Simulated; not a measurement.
# VSi3O8: which magnetic state does the SCF reach?

How much does the result for VSi3O8 depend on the starting moments? The same cell is run from several starts. System: VSi3O8, a small unrelaxed supercell with one substitutional d or f atom; the cell holds 12 atoms. One Si of COD entry 1544731 is replaced by V, with no charge compensation.

Method: DFT PBE, PAW, plane waves, scalar-relativistic.

## 1. The structure to begin with

Symmetry: P1, No. 1, triclinic system. Conventional cell: a = 4.180 Å, b = 4.180 Å, c = 5.334 Å, α = 90.00°, β = 90.00°, γ = 90.00°. Si (site symmetry 1) has 6 O at 1.68 to 1.82 Å in its first shell of neighbours. Si (site symmetry 1) is surrounded by 6 O at 1.72 to 1.83 Å. Si (site symmetry 1) has 6 O at 1.71 to 1.87 Å and 2 V at 2.64 to 2.70 Å in its first shell of neighbours. V (site symmetry 1) is surrounded by 6 O at 1.61 to 1.88 Å and 2 Si at 2.64 to 2.70 Å. O (site symmetry 1) is surrounded by 2 Si at 1.76 to 1.82 Å and 1 V at 1.80 Å. Around O (site symmetry 1) lie 1 V at 1.61 Å and 2 Si at 1.83 to 1.87 Å. O (site symmetry 1) has 3 Si at 1.74 to 1.82 Å in its first shell of neighbours. Around O (site symmetry 1) lie 2 Si at 1.72 to 1.78 Å and 1 V at 1.88 Å. Only part of the 12 independent sites is listed.

Coordinates:

```
CELL_PARAMETERS angstrom
4.17970 0.00000 0.00000
0.00000 4.17970 0.00000
0.00000 0.00000 5.33380
ATOMIC_POSITIONS crystal
Si 0.99503 0.00278 0.00698
Si 0.01313 0.99557 0.50225
Si 0.51157 0.50911 0.24159
V 0.50901 0.48905 0.73620
O 0.31045 0.30426 0.99904
O 0.33084 0.29750 0.51565
O 0.18683 0.79761 0.24693
O 0.18309 0.79880 0.75294
O 0.70190 0.70171 0.00039
O 0.71247 0.67751 0.49400
O 0.80770 0.19415 0.24267
O 0.80270 0.19175 0.74352
```

Labels such as O12 number the atoms in the order of the input file.

The first starts: usual moment, plain SCF; no spin polarisation; spin on, no moments given (the program may seed its own), plain SCF. What is tried next depends on their ends.

A plain SCF has the search for lower states switched off and ends at the first converged state. The default search lets the program follow hints of a lower state (another filling of open shells, a soft direction), where it sees any. The standard and full searches may also try other magnetic orders and fillings, and need not reach the lowest state. With a search on, the program may also reshape the start on open shells. 

Moments by site are taken inside atomic spheres; the rest lies between them.

## 2. Usual moment, plain SCF

input.yaml

```yaml
crystal:
  lattice:
    - [4.1797, 0.0, 0.0]
    - [0.0, 4.1797, 0.0]
    - [0.0, 0.0, 5.3338]
  atoms:
    - { symbol: Si, position: [0.99502992, 0.00278427, 0.0069848] }
    - { symbol: Si, position: [0.01313005, 0.99556718, 0.50224566] }
    - { symbol: Si, position: [0.51156642, 0.50911406, 0.24159226] }
    - { symbol: V, position: [0.50900551, 0.48905081, 0.73619625], spin: 2.0 }
    - { symbol: O, position: [0.31045152, 0.30426435, 0.99903787] }
    - { symbol: O, position: [0.3308373, 0.2975008, 0.51564739] }
    - { symbol: O, position: [0.18682928, 0.79761416, 0.24692649] }
    - { symbol: O, position: [0.18309275, 0.79879774, 0.75293723] }
    - { symbol: O, position: [0.70189905, 0.70170915, 0.0003857] }
    - { symbol: O, position: [0.71247291, 0.6775073, 0.4940049] }
    - { symbol: O, position: [0.80769882, 0.19414761, 0.24266969] }
    - { symbol: O, position: [0.80269747, 0.19175124, 0.74352203] }
magnetization:
  spin_polarized: true
hamiltonian:
  xc: pbe
  pseudopotentials: { kind: paw }
basis:
  ecutwfc: 420
kpoints:
  mp_grid: { grid: [3, 3, 2] }
scf:
  occupations: { method: fermi_dirac, width: 0.01 }
  lower_state_search: "off"
output:
  forces: true
  stress: true
  write_density: true
  write_potential: true
  elf: true
  volumetric_format: npy
```

Command:

```
$ dft run input.yaml --threads 4 --pin off --max-ram 9216MiB --backend cpu --events-out ev --progress --plain --runs-dir out
```

Output, cut to the lines that bear on the results:

```text
[...]
Pseudopotentials: kind: paw
Pseudopotential: Si, paw, valence charge 4, recommended cutoff 420 eV (normal), Si.paw
Pseudopotential: V, paw, valence charge 13, recommended cutoff 420 eV (normal), V.paw
Pseudopotential: O, paw, valence charge 6, recommended cutoff 420 eV (normal), O.paw
Functional definition: PBE
[...]
Crystal: 12 atoms, lattice volume = 93.181 Å³
Basis set: ecut = 420 eV, 1801 PW (Γ), exchange–correlation on 60×60×72 points (8 copies of the dense FFT grid, shifted against one another)
Bands: 50, of which v1, the nominal top of the filled ones, is band 37 counted from 1 (36 counted from 0)
Symmetry: 1 space group operations
Space group: P1 (ITA 1), of the structure as read, at distance tolerance 4.5e-5 Å
Magnetic group: BNS 1.1 (UNI 1), of the structure as read, at distance tolerance 4.5e-5 Å
k-points: 10 of 18 (time reversal used)
[...]
Starting moments: Σ|m| = 2 μB on 1 of 12 sites
[...]
SCF iter   1: F=—  HF=-9373.455473 eV  |F-HF|=—  |Δ(HF+E_count)|=         —  Δρ=9.63e-2 (↑6.59e-2 ↓9.63e-2)  dr2=3.34e1  dr2_m=5.74e-1  M=1.000 μB ∫|m|=1.651 μB  β_m=0.30  ethr=3.10e-3  ⟨swp⟩=6.5  Hψ=4232  notcnv=0  defer=31
[...]
spin=Collinear: Resta preconditioning applied to the charge; magnetization (m = ρ↑ − ρ↓) channel mixes plain (no charge-response kernel on spin).
[...]
spin-set hold released at iteration 7 (site moments contracting): the magnetisation degrees of freedom join the quasi-Newton model from the next iteration; the mixer history was flushed
[...]
SCF iter  14: F=-9366.537448 eV  HF=-9366.537448 eV  |F-HF|=8.11e-10  |Δ(HF+E_count)|=   4.66e-9  Δρ=2.07e-6 (↑2.07e-6 ↓1.52e-6)  dr2=1.08e-8  dr2_m=7.98e-10  M=1.000 μB ∫|m|=1.127 μB  ethr=1.37e-10  ⟨swp⟩=20.6  Hψ=7956  notcnv=0
[...]
SCF converged after 14 iterations
Magnetization: 1.0000 μB (37.0000 up, 36.0000 down)
Absolute magnetization: 1.1244 μB (∫|ρ↑−ρ↓|, with the PAW one-centre terms)
Spin contamination: 0.0036 ħ² per cell (⟨S²⟩ above its minimum at these occupations)
[...]
Free energy (F): -9366.537448 eV
[...]
E sigma→0 (E₀):  -9366.537448 eV
Entropy (-TS):   -0.000001 eV (-0.000 meV/atom)
Fermi energy:    13.670023 eV
[...]
--- Forces (eV/Å), atoms counted from 1 ---
  atom   1  Si     0.74797322    -0.45491609    -1.85883568
  atom   2  Si    -0.66452219    -0.23136463    -0.02779916
  atom   3  Si    -0.30431052    -0.48086248    -0.50871699
  atom   4  V      0.90751311     3.76200718     6.33166332
  atom   5  O     -1.71359230    -1.67041311     2.84681954
  atom   6  O     -5.47703909    -4.29199637    -8.34564153
  atom   7  O      1.41957674    -0.07577885     0.98258427
  atom   8  O     -0.55011694     1.59021224    -0.20542168
[...]
--- Stress (GPa, compression-positive) ---
       37.180940       0.468147       2.185350
        0.468145      35.910058       4.608590
        2.185364       4.608580      51.177154
  P = ⅓ Tr σ = 41.4227 GPa (414.227 kbar)
--- Band table (eV; the first three rows and the last of 20) ---
[...]
```

Wall time 5.4 s (4 threads of Arm Neoverse V2, shared host); peak memory 0.42 GiB.

The state reached is ferromagnetic, site moments V4 0.61 μB, total 1.00 μB per cell, a gap of 0.21 eV on the k-mesh.

Density in a lattice plane of the grid's cell (edges 4.18 and 4.18 Å, at 0.000 of the third edge), which holds Si and O. It is the smooth density of the valence electrons, not physical close to the nuclei.

Ten even steps from '0' (0.06 e/Å³) to '9' (7.51 e/Å³):
```
000000000000000000000000
000000000000000000100000
000000000000000122211000
000000000000012355432100
000000000000013688753100
000000000000024799863100
000000000000013588752100
000000000000012355431000
000000000000001122210000
000000000000000000000000
000001222210000000000000
000012455421000000000000
000124788642100000000000
000125899852100000000000
000124688642000000000000
000112455321000000000000
000011122110000000000000
000000000000000000000000
000000000000000000000000
000000000000000000000000
```
Columns run along the first of these edges and rows up along the second, over one cell in 24 and 20 even steps from the bottom left corner. Atoms in the plane (fractional): Si at (1.00, 0.00), O at (0.31, 0.30), O at (0.70, 0.70).

Spin density (up less down) in a lattice plane of the grid's cell (edges 4.18 and 4.18 Å, at 0.000 of the third edge), which holds Si and O.

Ten even steps from ' ' (-0.02 e/Å³) to '@' (0.02 e/Å³):
```
====================================++++++++++==
==========================----======++******++++
========================----------++********++++
======================------::::::++######**++++
======================------::    ++%%##**++++==
========================----::....::--==========
==========================----::::    ..::--====
============================------....::------==
==========------======++++++==----------------==
======--------------==++++++++====----------====
======------::::------==++++++++================
======----::  ..--------==++++++================
========--::    ====------======================
======++++****==::::::----======================
==++++**##@@@@##    ..::----====================
++++**####%%%%**::..::------====================
++++**######**++------------====================
==++********++====--------======================
====++++++++++==================================
========++++====================================
```
Columns run along the first of these edges and rows up along the second, over one cell in 24 and 20 even steps from the bottom left corner. Atoms in the plane (fractional): Si at (1.00, 0.00), O at (0.31, 0.30), O at (0.70, 0.70).

## 3. No spin polarisation

input.yaml, as its differences from that of step 2:

```diff
@@ -9,3 +9,3 @@
     - { symbol: Si, position: [0.51156642, 0.50911406, 0.24159226] }
-    - { symbol: V, position: [0.50900551, 0.48905081, 0.73619625], spin: 2.0 }
+    - { symbol: V, position: [0.50900551, 0.48905081, 0.73619625] }
     - { symbol: O, position: [0.31045152, 0.30426435, 0.99903787] }
@@ -18,4 +18,2 @@
     - { symbol: O, position: [0.80269747, 0.19175124, 0.74352203] }
-magnetization:
-  spin_polarized: true
 hamiltonian:
@@ -33,5 +31 @@
   stress: true
-  write_density: true
-  write_potential: true
-  elf: true
-  volumetric_format: npy
```

Command:

```
$ dft run input.yaml --threads 4 --pin off --max-ram 9216MiB --backend cpu --events-out ev --progress --plain --runs-dir out
```

Output, cut to the lines that bear on the results:

```text
[... 12 lines as in an earlier run ...]
Bands: 49, of which v1, the nominal top of the filled ones, is band 37 counted from 1 (36 counted from 0)
[... 10 lines as in an earlier run ...]
[...]
[... 2 lines as in an earlier run ...]
SCF iter   1: F=—  HF=-9366.402534 eV  |F-HF|=—  |Δ(HF+E_count)|=         —  Δρ=1.62e-2  dr2=8.60e-2  ethr=1.77e-3  ⟨swp⟩=7.8  Hψ=2431  notcnv=0  defer=8
[...]
SCF iter   7: F=-9366.363268 eV  HF=-9366.363268 eV  |F-HF|=1.27e-11  |Δ(HF+E_count)|=   2.15e-8  Δρ=8.34e-6  dr2=3.07e-8  ethr=1.37e-10  ⟨swp⟩=4.3  Hψ=1549  notcnv=0
the last iteration of the SCF fills more bands at one k-point than at another: 36 at k=1 and 37 at k=0 (a band counts as filled where it holds over half of its capacity, the bands of one level by their mean; [...]
SCF converged after 7 iterations
Free energy (F): -9366.363268 eV
[...]
E sigma→0 (E₀):  -9366.363151 eV
Entropy (-TS):   -0.000234 eV (-0.019 meV/atom)
Fermi energy:    13.832437 eV
[...]
--- Forces (eV/Å), atoms counted from 1 ---
  atom   1  Si     0.74615884    -0.45742726    -1.74527953
  atom   2  Si    -0.67895014    -0.25047198    -0.13965979
  atom   3  Si    -0.29193717    -0.45699438    -0.55185893
  atom   4  V      0.84281917     3.64261089     6.54671178
  atom   5  O     -1.78203705    -1.74432646     2.31030811
  atom   6  O     -5.36972795    -4.17843146    -7.90699052
  atom   7  O      1.32475053     0.04281428     0.98110805
  atom   8  O     -0.53415982     1.60097560    -0.20735946
[...]
--- Stress (GPa, compression-positive) ---
       37.563119       0.188196       2.339579
        0.188207      36.252191       4.651483
        2.339604       4.651462      48.776331
  P = ⅓ Tr σ = 40.8639 GPa (408.639 kbar)
```

Wall time 1.3 s (4 threads of Arm Neoverse V2, shared host); peak memory 0.38 GiB.

The state reached is non-magnetic (no spin polarisation), no gap on the k-mesh. It lies 14.5 meV/atom above the lowest state so far (step 2).

## 4. Spin on, no moments given (the program may seed its own), plain SCF

input.yaml, as its differences from that of step 3:

```diff
@@ -31 +31,7 @@
   stress: true
+  write_density: true
+  write_potential: true
+  elf: true
+  volumetric_format: npy
+magnetization:
+  spin_polarized: true
```

Command:

```
$ dft run input.yaml --threads 4 --pin off --max-ram 9216MiB --backend cpu --events-out ev --progress --plain --runs-dir out
```

Output, cut to the lines that bear on the results:

```text
band count auto-derived: 50 (N_el = 73.0; filled up to band 37; 49 by the electrons, moments and atoms)
[... 26 lines as in an earlier run ...]
SCF iter   1: F=—  HF=-9373.590382 eV  |F-HF|=—  |Δ(HF+E_count)|=         —  Δρ=7.76e-2 (↑7.76e-2 ↓7.76e-2)  dr2=3.26e1  dr2_m=0.00e0  M=0.000 μB ∫|m|=0.000 μB  β_m=0.30  ethr=3.10e-3  ⟨swp⟩=6.5  Hψ=2136  notcnv=0  defer=14
[...]
[... 1 line as in an earlier run ...]
[...]
SCF iter  15: F=-9366.537448 eV  HF=-9366.537448 eV  |F-HF|=1.41e-9  |Δ(HF+E_count)|=   2.67e-9  Δρ=1.80e-6 (↑1.80e-6 ↓1.12e-6)  dr2=4.59e-9  dr2_m=4.86e-10  M=1.000 μB ∫|m|=1.127 μB  ethr=3.05e-11  ⟨swp⟩=6.0  Hψ=5430  notcnv=0
[...]
SCF converged after 15 iterations
Magnetization: 1.0000 μB (37.0000 up, 36.0000 down)
Absolute magnetization: 1.1244 μB (∫|ρ↑−ρ↓|, with the PAW one-centre terms)
Spin contamination: 0.0036 ħ² per cell (⟨S²⟩ above its minimum at these occupations)
[...]
Free energy (F): -9366.537448 eV
[...]
E sigma→0 (E₀):  -9366.537448 eV
Entropy (-TS):   -0.000001 eV (-0.000 meV/atom)
Fermi energy:    13.670050 eV
[... 39 lines left out: energy terms, forces, stress, bands ...]
```

Wall time 5.4 s (4 threads of Arm Neoverse V2, shared host); peak memory 0.42 GiB.

The run ends in the same state as step 2 (ferromagnetic); it took 15 iterations.

## 5. Usual moment, default search for lower states

input.yaml, as its differences from that of step 4:

```diff
@@ -9,3 +9,3 @@
     - { symbol: Si, position: [0.51156642, 0.50911406, 0.24159226] }
-    - { symbol: V, position: [0.50900551, 0.48905081, 0.73619625] }
+    - { symbol: V, position: [0.50900551, 0.48905081, 0.73619625], spin: 2.0 }
     - { symbol: O, position: [0.31045152, 0.30426435, 0.99903787] }
@@ -18,2 +18,4 @@
     - { symbol: O, position: [0.80269747, 0.19175124, 0.74352203] }
+magnetization:
+  spin_polarized: true
 hamiltonian:
@@ -27,3 +29,2 @@
   occupations: { method: fermi_dirac, width: 0.01 }
-  lower_state_search: "off"
 output:
@@ -31,7 +32 @@
   stress: true
-  write_density: true
-  write_potential: true
-  elf: true
-  volumetric_format: npy
-magnetization:
-  spin_polarized: true
```

Command:

```
$ dft run input.yaml --threads 4 --pin off --max-ram 9216MiB --backend cpu --events-out ev --progress --plain --runs-dir out
```

Output, cut to the lines that bear on the results:

```text
[... 25 lines as in an earlier run ...]
Starting moments: Σ|m| = 2 μB on 1 of 12 sites
[... 2 lines as in an earlier run ...]
SCF iter   1: F=—  HF=-9370.895486 eV  |F-HF|=—  |Δ(HF+E_count)|=         —  Δρ=7.95e-2 (↑7.12e-2 ↓7.95e-2)  dr2=1.83e1  dr2_m=5.88e-1  M=1.000 μB ∫|m|=1.157 μB  β_m=0.30  ethr=3.10e-3  ⟨swp⟩=6.5  Hψ=4244  notcnv=0  defer=29
[...]
spin=Collinear: Kerker preconditioning applied to the charge; magnetization (m = ρ↑ − ρ↓) channel mixes plain (no charge-response kernel on spin).
[...]
[... 1 line as in an earlier run ...]
[...]
SCF iter  12: F=-9366.537448 eV  HF=-9366.537448 eV  |F-HF|=1.21e-8  |Δ(HF+E_count)|=   1.57e-8  Δρ=2.24e-6 (↑2.24e-6 ↓2.14e-6)  dr2=1.46e-8  dr2_m=9.85e-12  M=1.000 μB ∫|m|=1.127 μB  ethr=2.44e-11  ⟨swp⟩=2.0  Hψ=2773  notcnv=0
[...]
SCF converged after 12 iterations
Magnetization: 1.0000 μB (37.0000 up, 36.0000 down)
Absolute magnetization: 1.1244 μB (∫|ρ↑−ρ↓|, with the PAW one-centre terms)
Spin contamination: 0.0036 ħ² per cell (⟨S²⟩ above its minimum at these occupations)
[...]
Free energy (F): -9366.537448 eV
[...]
E sigma→0 (E₀):  -9366.537448 eV
Entropy (-TS):   -0.000001 eV (-0.000 meV/atom)
Fermi energy:    13.670038 eV
[... 34 lines left out: energy terms, forces, stress ...]
```

Wall time 4.4 s (4 threads of Arm Neoverse V2, shared host); peak memory 0.41 GiB.

This is the state of step 2 again (ferromagnetic), after 12 iterations.

## 6. Usual moment scaled by 0.1, plain SCF

input.yaml, as its differences from that of step 5:

```diff
@@ -9,3 +9,3 @@
     - { symbol: Si, position: [0.51156642, 0.50911406, 0.24159226] }
-    - { symbol: V, position: [0.50900551, 0.48905081, 0.73619625], spin: 2.0 }
+    - { symbol: V, position: [0.50900551, 0.48905081, 0.73619625], spin: 0.2 }
     - { symbol: O, position: [0.31045152, 0.30426435, 0.99903787] }
@@ -29,2 +29,3 @@
   occupations: { method: fermi_dirac, width: 0.01 }
+  lower_state_search: "off"
 output:
@@ -32 +33,5 @@
   stress: true
+  write_density: true
+  write_potential: true
+  elf: true
+  volumetric_format: npy
```

Command:

```
$ dft run input.yaml --threads 4 --pin off --max-ram 9216MiB --backend cpu --events-out ev --progress --plain --runs-dir out
```

Output, cut to the lines that bear on the results:

```text
[... 25 lines as in an earlier run ...]
Starting moments: Σ|m| = 0.2 μB on 1 of 12 sites
[... 2 lines as in an earlier run ...]
SCF iter   1: F=—  HF=-9373.600768 eV  |F-HF|=—  |Δ(HF+E_count)|=         —  Δρ=8.34e-2 (↑8.34e-2 ↓7.33e-2)  dr2=3.31e1  dr2_m=6.43e-2  M=0.443 μB ∫|m|=0.461 μB  β_m=1.00  ethr=3.10e-3  ⟨swp⟩=6.7  Hψ=4194  notcnv=0  defer=14
[...]
[... 1 line as in an earlier run ...]
[...]
[... 1 line as in an earlier run ...]
[...]
spin-set hold released at iteration 5 (site moments contracting): the magnetisation degrees of freedom join the quasi-Newton model from the next iteration; the mixer history was flushed
[...]
SCF iter  14: F=-9366.537448 eV  HF=-9366.537448 eV  |F-HF|=2.50e-8  |Δ(HF+E_count)|=   1.73e-8  Δρ=3.65e-6 (↑3.50e-6 ↓3.65e-6)  dr2=3.67e-8  dr2_m=4.54e-10  M=1.000 μB ∫|m|=1.126 μB  ethr=1.37e-10  ⟨swp⟩=19.9  Hψ=7930  notcnv=0
[...]
SCF converged after 14 iterations
Magnetization: 1.0000 μB (37.0000 up, 36.0000 down)
Absolute magnetization: 1.1243 μB (∫|ρ↑−ρ↓|, with the PAW one-centre terms)
Spin contamination: 0.0036 ħ² per cell (⟨S²⟩ above its minimum at these occupations)
[...]
Free energy (F): -9366.537448 eV
[...]
E sigma→0 (E₀):  -9366.537448 eV
Entropy (-TS):   -0.000001 eV (-0.000 meV/atom)
Fermi energy:    13.670107 eV
[... 39 lines left out: energy terms, forces, stress, bands ...]
```

It took 5.2 s on 4 threads of Arm Neoverse V2, shared host; peak memory 0.42 GiB.

Nothing new: the 14 iterations lead to the state found in step 2 (ferromagnetic).

## 7. The moments typed in its input, standard search for lower states

input.yaml, as its differences from that of step 6:

```diff
@@ -9,3 +9,3 @@
     - { symbol: Si, position: [0.51156642, 0.50911406, 0.24159226] }
-    - { symbol: V, position: [0.50900551, 0.48905081, 0.73619625], spin: 0.2 }
+    - { symbol: V, position: [0.50900551, 0.48905081, 0.73619625], spin: 2.0 }
     - { symbol: O, position: [0.31045152, 0.30426435, 0.99903787] }
@@ -29,3 +29,3 @@
   occupations: { method: fermi_dirac, width: 0.01 }
-  lower_state_search: "off"
+  lower_state_search: standard
 output:
```

Command:

```
$ dft run input.yaml --threads 4 --pin off --max-ram 9216MiB --backend cpu --events-out ev --progress --plain --runs-dir out
```

Output, cut to the lines that bear on the results:

```text
the run goes by scf.lower_state_search standard: where its kind and settings allow, a search for a lower-energy state can add stability tests and further SCF calculations, which can take several times, in some runs tens of times, as long as the SCF (see the manual's entry of the key); [...]
[... 25 lines as in an earlier run ...]
Starting moments: Σ|m| = 2 μB on 1 of 12 sites
[... 2 lines as in an earlier run ...]
SCF iter   1: F=—  HF=-9370.895486 eV  |F-HF|=—  |Δ(HF+E_count)|=         —  Δρ=7.95e-2 (↑7.12e-2 ↓7.95e-2)  dr2=1.83e1  dr2_m=5.88e-1  M=1.000 μB ∫|m|=1.157 μB  β_m=0.30  ethr=3.10e-3  ⟨swp⟩=6.5  Hψ=4244  notcnv=0  defer=29
[...]
[... 1 line as in an earlier run ...]
[...]
[... 2 lines as in an earlier run ...]
[...]
SCF iter  12: F=-9366.537448 eV  HF=-9366.537448 eV  |F-HF|=1.21e-8  |Δ(HF+E_count)|=   1.57e-8  Δρ=2.24e-6 (↑2.24e-6 ↓2.14e-6)  dr2=1.47e-8  dr2_m=9.93e-12  M=1.000 μB ∫|m|=1.127 μB  ethr=2.44e-11  ⟨swp⟩=18.4  Hψ=7931  notcnv=0
[...]
SCF converged after 12 iterations
Magnetization: 1.0000 μB (37.0000 up, 36.0000 down)
Absolute magnetization: 1.1244 μB (∫|ρ↑−ρ↓|, with the PAW one-centre terms)
Spin contamination: 0.0036 ħ² per cell (⟨S²⟩ above its minimum at these occupations)
[...]
Free energy (F): -9366.537448 eV
[...]
E sigma→0 (E₀):  -9366.537448 eV
Entropy (-TS):   -0.000001 eV (-0.000 meV/atom)
Fermi energy:    13.670038 eV
[... 39 lines left out: energy terms, forces, stress, bands ...]
```

It took 6 s on 4 threads of Arm Neoverse V2, shared host; peak memory 0.43 GiB.

The run ends in the same state as step 2 (ferromagnetic); it took 12 iterations.

(Part 1 of 2 ends here.)
